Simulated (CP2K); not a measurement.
**In2Au in CP2K: the effect of functional**

Crystal: In2Au.

```xyz
3
Lattice="4.5976 0.0000 0.0000 2.2988 3.9816 0.0000 2.2988 1.3272 3.7539" Properties=species:S:1:pos:R:3 pbc="T T T"
Au    0.0000    0.0000    0.0000
In    6.8964    3.9816    2.8154
In    2.2988    1.3272    0.9385
```

Alike in all runs:

- Program: CP2K 2026.2
- Task: atomic charges
- Potentials or basis: POTENTIAL_UZH Au GTH-PBE-q11, In GTH-PBE-q13; TZVP-MOLOPT-PBE-GTH basis
- Density cutoff: 9524 eV
- k mesh: 7 × 7 × 7
- Occupations: fermi-dirac, width 0.05 eV
- Spin: no spin polarisation

**Question.** One run gave: pressure 3.1 GPa. Which functional did it use?
A. SCAN
B. LDA
C. PBEsol

**Answer.** C.

```tsv
functional	pressure (GPa)
LDA	1.6
PBEsol	3.1
SCAN	1.7
```

Caveats: the potentials were made for another functional, which shifts forces and pressure; the basis of atomic orbitals isn't converged, which shifts pressures, moduli and gaps.

Timing: 3 timed runs behind this (inputs of 3 atoms) needed 2.7 to 9.5 min of wall time each, on one thread of Arm Neoverse V1. Launch command: `OMP_NUM_THREADS=1 cp2k.psmp -i in2au_charges.inp -o in2au_charges.out`. The hosts were shared with other jobs, which can slow a run.
